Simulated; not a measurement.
# NaMnAl: from a guess to a relaxed structure, part 4 of 4

Aim: relax a trial structure of NaMnAl and see where it ends.

DFT PBE, scalar-relativistic, plane waves, PAW. The steps go on from the part before.

**5. Changed: n_extra_bands 4, eigensolver.kind davidson**

Contents of input.yaml:

```yaml
crystal:
  lattice:
    - [4.8172577833, 0.0, 0.0]
    - [-2.4086288917, 4.1718676169, 0.0]
    - [0.0, 0.0, 2.7205610506]
  atoms:
    - { symbol: Na, position: [0.0, 0.0, 0.0] }
    - { symbol: Mn, position: [0.3333333333, 0.6666666667, 0.5], spin: 4.03 }
    - { symbol: Al, position: [0.6666666667, 0.3333333333, 0.0] }
basis:
  ecutwfc: 420
kpoints:
  mp_grid: { grid: [12, 12, 18] }
hamiltonian:
  xc: pbe
scf:
  occupations: { method: gaussian, width: 0.1 }
  n_extra_bands: 4
  eigensolver: { kind: davidson }
output:
  forces: true
  eigenvalues: true
  stress: true
magnetization:
  spin_polarized: true
```

The run is started by

```sh
$ dft run input.yaml --threads 1 --pin off --max-ram 2560MiB --backend cpu --events-out ev --progress --plain --runs-dir out
```

The log of the run:

```text
Warning: the band count 18 (scf.n_extra_bands) hosts the net moment |M| = 4.0300 μB (N_el = 27) but caps the reachable moment at 2·n_bands − N_el = 9.0000 μB, below the 20 bands that the automatic rule leaves for it — a moment growing past the seed, or the majority channel's smearing tail, pins there with fewer empty majority states than that count leaves; raise or omit scf.n_extra_bands unless the cap is intended
Warning: RAYON_NUM_THREADS=1 ignored (pool sized by the plan → 1); use --threads N
scf.n_extra_bands = 4 over 14 filled bands (N_el = 27.0): the run solves 18 bands
Engine: dft, aarch64-unknown-linux-gnu
Pseudopotentials: kind: paw
Pseudopotential: Na, paw, valence charge 9, recommended cutoff 420 eV (normal), Na.paw
Pseudopotential: Mn, paw, valence charge 15, recommended cutoff 420 eV (normal), Mn.paw
Pseudopotential: Al, paw, valence charge 3, recommended cutoff 420 eV (normal), Al.paw
Functional definition: PBE
  parameter kappa = 0.804
  parameter beta = 0.06672455060314922
  exchange = pbe_x(kappa = kappa, mu = beta*pi^2/3)
  correlation = pbe_c(beta = beta)
Crystal: 3 atoms, lattice volume = 54.675 Å³
Basis set: ecut = 420 eV, 1065 PW (Γ), exchange–correlation on 72×72×40 points (8 copies of the dense FFT grid, shifted against one another)
Bands: 18, of which v1, the nominal top of the filled ones, is band 14 counted from 1 (13 counted from 0)
Symmetry: 12 space group operations
Space group: P-6m2 (ITA 187), of the structure as read, at distance tolerance 3.8e-5 Å
Magnetic group: BNS 187.209 (UNI 1439), of the structure as read, at distance tolerance 3.8e-5 Å
k-points: 190 of 2592 (time reversal used)
Non-local potential: Na, projectors of the file, l = 0: 3, l = 1: 2, l = 2: 1
Non-local potential: Mn, projectors of the file, l = 0: 3, l = 1: 2, l = 2: 3, l = 3: 1
Non-local potential: Al, projectors of the file, l = 0: 2, l = 1: 2, l = 2: 1
PAW form: soft (Blöchl's): semilocal exchange-correlation on the pseudo side does not see the compensation charge
PAW one-centre angular grid: Na, 110 points (default); XC on 64 Gauss nodes
PAW one-centre angular grid: Mn, 590 points (default); XC on 64 Gauss nodes
PAW one-centre angular grid: Al, 110 points (default); XC on 64 Gauss nodes
Initial density: superposition of atomic densities (chi_scale 0.1, normalization cell, long waves kept (reshape's long-wave potential 0.00 eV rms))
Starting moments: Σ|m| = 4.03 μB on 1 of 3 sites
Initial wavefunctions: pseudopotential atomic-orbital guess
Functional: x = pbe(κ = 0.804, μ = 0.2195149727645171), c = pbe(β = 0.06672455060314922)
iter 1 solved again at ethr=2.93e-3 eV; its pass at ethr=1.00e-1 eV (dr2=7.90e-1 eV) is discarded
SCF iter   1: F=—  HF=-5921.358964 eV  |F-HF|=—  |Δ(HF+E_count)|=         —  Δρ=2.48e-2 (↑2.48e-2 ↓1.64e-2)  dr2=7.49e-1  dr2_m=5.34e-2  M=3.676 μB ∫|m|=4.060 μB  β_m=0.30  ethr=2.93e-3  ⟨swp⟩=3.9  Hψ=35466  notcnv=0
Mixer restart at iter 1: flushing history
preconditioner: auto → none  [metal: Δε(μ)=0.000 eV  Ē_g=4.949 eV  σ=0.100 eV  W_gap=0.00  n_scr=8 (ndim 8)  ℏωp=16.7 eV  f_vac=0.000  D(μ)=1.37/eV (n_scr^D=6)  sad-step TF]
SCF iter   2: F=—  HF=-5921.167259 eV  |F-HF|=—  |Δ(HF+E_count)|=   1.92e-1  Δρ=1.11e-2 (↑7.59e-3 ↓1.11e-2)  dr2=1.69e-1  dr2_m=1.32e-2  M=3.726 μB ∫|m|=4.127 μB  β_m=0.36  ethr=2.77e-3  ⟨swp⟩=3.4  Hψ=14805  notcnv=0  defer=7
SCF iter   3: F=—  HF=-5921.271264 eV  |F-HF|=—  |Δ(HF+E_count)|=   1.04e-1  Δρ=6.52e-3 (↑6.52e-3 ↓6.30e-3)  dr2=5.68e-2  dr2_m=7.40e-3  M=3.726 μB ∫|m|=4.157 μB  β_m=0.64  ethr=6.27e-4  ⟨swp⟩=3.6  Hψ=15795  notcnv=0  defer=50
SCF iter   4: F=—  HF=-5921.390627 eV  |F-HF|=—  |Δ(HF+E_count)|=         —  Δρ=3.90e-3 (↑3.56e-3 ↓3.90e-3)  dr2=2.92e-2  dr2_m=1.05e-3  M=3.689 μB ∫|m|=4.158 μB  β_m=0.64  ethr=2.10e-4  ⟨swp⟩=3.5  Hψ=16494  notcnv=0  defer=32
Mixer restart at iter 4: flushing history
SCF iter   5: F=—  HF=-5921.448674 eV  |F-HF|=—  |Δ(HF+E_count)|=   5.80e-2  Δρ=7.18e-3 (↑7.18e-3 ↓3.02e-3)  dr2=5.89e-2  dr2_m=2.83e-3  M=3.680 μB ∫|m|=4.163 μB  β_m=0.47  ethr=1.08e-4  ⟨swp⟩=4.7  Hψ=21725  notcnv=0  defer=12
iter 6 solved again at ethr=1.22e-6 eV; its pass at ethr=1.08e-4 eV (dr2=3.28e-4 eV) is discarded
SCF iter   6: F=—  HF=-5921.434841 eV  |F-HF|=—  |Δ(HF+E_count)|=   1.38e-2  Δρ=1.01e-3 (↑7.92e-4 ↓1.01e-3)  dr2=3.24e-4  dr2_m=3.26e-4  M=3.681 μB ∫|m|=4.165 μB  β_m=0.56  ethr=1.22e-6  ⟨swp⟩=3.3  Hψ=32289  notcnv=0  defer=1
SCF iter   7: F=—  HF=-5921.439365 eV  |F-HF|=—  |Δ(HF+E_count)|=   4.52e-3  Δρ=8.29e-4 (↑3.48e-4 ↓8.29e-4)  dr2=2.75e-4  dr2_m=1.53e-4  M=3.675 μB ∫|m|=4.164 μB  β_m=0.77  ethr=1.20e-6  ⟨swp⟩=3.9  Hψ=15479  notcnv=0
SCF iter   8: F=—  HF=-5921.440764 eV  |F-HF|=—  |Δ(HF+E_count)|=   1.40e-3  Δρ=2.47e-4 (↑2.47e-4 ↓1.95e-4)  dr2=2.03e-4  dr2_m=5.12e-6  M=3.673 μB ∫|m|=4.166 μB  β_m=0.69  ethr=1.02e-6  ⟨swp⟩=4.9  Hψ=17564  notcnv=0
SCF iter   9: F=—  HF=-5921.440773 eV  |F-HF|=—  |Δ(HF+E_count)|=   8.36e-6  Δρ=2.10e-4 (↑2.10e-4 ↓9.33e-5)  dr2=5.82e-5  dr2_m=2.64e-6  M=3.672 μB ∫|m|=4.165 μB  β_m=0.77  ethr=7.53e-7  ⟨swp⟩=2.5  Hψ=12284  notcnv=0
SCF iter  10: F=—  HF=-5921.440770 eV  |F-HF|=—  |Δ(HF+E_count)|=   2.18e-6  Δρ=6.93e-5 (↑6.93e-5 ↓1.84e-5)  dr2=3.29e-6  dr2_m=5.38e-7  M=3.671 μB ∫|m|=4.165 μB  β_m=0.85  ethr=2.16e-7  ⟨swp⟩=3.6  Hψ=13292  notcnv=0
SCF iter  11: F=—  HF=-5921.440771 eV  |F-HF|=—  |Δ(HF+E_count)|=   6.71e-7  Δρ=9.51e-6 (↑9.51e-6 ↓6.89e-6)  dr2=1.72e-7  dr2_m=1.34e-8  M=3.672 μB ∫|m|=4.165 μB  β_m=0.80  ethr=1.22e-8  ⟨swp⟩=4.4  Hψ=16327  notcnv=0
SCF iter  12: F=—  HF=-5921.440771 eV  |F-HF|=—  |Δ(HF+E_count)|=   4.24e-8  Δρ=3.70e-6 (↑3.70e-6 ↓2.48e-6)  dr2=3.19e-9  dr2_m=4.36e-9  M=3.672 μB ∫|m|=4.165 μB  β_m=0.90  ethr=6.36e-10  ⟨swp⟩=3.8  Hψ=15322  notcnv=0
SCF iter  13: F=-5921.440771 eV  HF=-5921.440771 eV  |F-HF|=1.14e-9  |Δ(HF+E_count)|=   3.78e-9  Δρ=1.60e-6 (↑1.49e-6 ↓1.60e-6)  dr2=1.70e-9  dr2_m=4.22e-10  M=3.672 μB ∫|m|=4.165 μB  ethr=1.18e-11  ⟨swp⟩=4.5  Hψ=20490  notcnv=0
SCF 1 converged in 13 iterations: F = -5921.440771 eV  dr2 = 1.70e-9
  Residual-converged pass: ⟨swp⟩=1.6  Hψ=7265  notcnv=0  max |occ|·‖R‖ = 6.7e-6 eV (tolerance 6.7e-6 eV)  dr2=1.70e-9  dr2_m=4.22e-10  dr2_onsite=1.17e-9  max |Δocc| = 8.2e-10
the search or the solves at the SCF's close seem to have found levels that the self-consistency loop had missed (the run counts 1). By its estimate they hold under 1e-12 electrons; where the run keeps them, the occupations were computed again with them
SCF converged after 13 iterations
Magnetization: 3.6715 μB (15.3358 up, 11.6642 down)
Absolute magnetization: 4.1653 μB (∫|ρ↑−ρ↓|, with the PAW one-centre terms)
Spin contamination: 0.2243 ħ² per cell (⟨S²⟩ above its minimum at these occupations)
Per-site moments (μB) at R_I (Å): [(-0.018040790502558378, 1.1222314333725), (3.6735527471640435, 1.1222314333725), (-0.1084666285901207, 1.1222314333725)]
Free energy (F): -5921.440771 eV
Harris-Foulkes:  -5921.440771 eV  (|F-HF|=1.14e-9)
Internal energy: -5921.433957 eV  (E = F + TS)
E sigma→0 (E₀):  -5921.437364 eV
Entropy (-TS):   -0.006814 eV (-2.271 meV/atom)
Fermi energy:    7.817940 eV
--- Per-component energies (eV) ---
  E_band       = -512.162200
  E_kinetic    = 442.951671
  E_local      = -3924.073382  (includes V_loc(G=0)·N_el)
  E_nonlocal   = 375.052829
  E_hartree    = 1581.718561
  E_xc         = -189.443602
  E_vxc        = -220.577644  (∫ρ·V_xc dr)
  E_paw        = -2035.026685  (= ΣΔE_a)
  E_vpaw       = -348.949944  (= ΣTr[D̂ρ^β])
  E_aug_tail   = -0.000034  (compensation charges beyond the density's cutoff)
  E_ewald      = -2172.613316
  E_smearing   = -0.006814  (= −TS)
  E_closure    = -0.000000  (closes the sum)
  Σ components = -5921.440771   (vs F -5921.440771, Δ=0.00e0)
--- Forces (eV/Å), atoms counted from 1 ---
  atom   1  Na     0.00000000    -0.00000000     0.00000000
  atom   2  Mn    -0.00000000    -0.00000000     0.00000000
  atom   3  Al    -0.00000000     0.00000000     0.00000000
  max |Σ_I F_I| component: 1.36e-17 eV/Å
--- Stress (GPa, compression-positive) ---
       -0.000844      -0.000000       0.000000
       -0.000000      -0.000844       0.000000
        0.000000       0.000000       0.011105
  P = ⅓ Tr σ = 0.0031 GPa (0.031 kbar)
--- Band table (eV; the first three rows and the last of 380) ---
  k-point 0 ↑: bands = ["-73.1509", "-44.4363", "-42.0064", "-42.0064", "-41.5890", "-16.3540", "-16.3540", "-16.2614", "-0.0414", "4.5804", "4.7838", "4.7838", "6.4028", "6.4028", "8.0832", "8.0832", "8.6502", "10.3608"]
  k-point 1 ↑: bands = ["-73.1505", "-44.4353", "-42.0060", "-42.0060", "-41.5936", "-16.3526", "-16.3526", "-16.2718", "0.0228", "4.6344", "4.8031", "4.8031", "6.3187", "6.3187", "8.1903", "8.1903", "8.6971", "10.4162"]
  k-point 2 ↑: bands = ["-73.1492", "-44.4322", "-42.0047", "-42.0047", "-41.6066", "-16.3485", "-16.3485", "-16.3017", "0.2146", "4.7909", "4.8584", "4.8584", "6.1153", "6.1153", "8.4648", "8.4648", "8.8376", "10.5835"]
  k-point 189 ↓: bands = ["-69.2029", "-44.4091", "-38.0515", "-38.0503", "-38.0503", "-16.6044", "-16.3221", "-16.3213", "5.5917", "5.8217", "6.8487", "8.0706", "8.4501", "8.9028", "9.4901", "9.5340", "9.9370", "11.8136"]
```

It took 78 s on 1 thread of Arm Neoverse V1, shared host; peak memory 0.48 GiB.

| run | ending | energy change | pressure (GPa) | gap (eV) | abs. moment (μB) | force (eV/Å) | cycles | time |
| --- | --- | --- | --- | --- | --- | --- | --- | --- |
| step 4 | converged | 0 | 0.0 | 0.00 | 4.17 | 0.00 | - | 3.7 min |
| variant | converged | 0.0 meV/atom | 0.0 | 0.00 | 4.17 | 0.00 | 13 | 78 s |

With the changed band count and solver the energy agrees within 0.5 meV/atom.

**6. Outcome**

The summary covers parts 1 to 4. Changes of volume or cell count from the first structure of part 1.

| quantity | value |
| --- | --- |
| symmetry at the end (tolerance 0.05 Å) | space group P-6m2 (No. 187) |
| conventional cell | a = 4.817 Å, b = 4.817 Å, c = 2.721 Å, α = 90.00°, β = 90.00°, γ = 120.00° |
| volume | 18.23 Å³/atom |
| energy over the elements | +0.45 eV/atom |
| gap on the mesh | none (metal) |
| total moment | 3.67 μB/cell |

The space group P-6m2 (No. 187) is kept, and the volume per atom grows by 18.3 % from the first guess. With a positive formation energy it can't be a ground state. No finished test with a distortion of lower symmetry is shown, so the end may be a saddle point. Other magnetic orders were not searched.
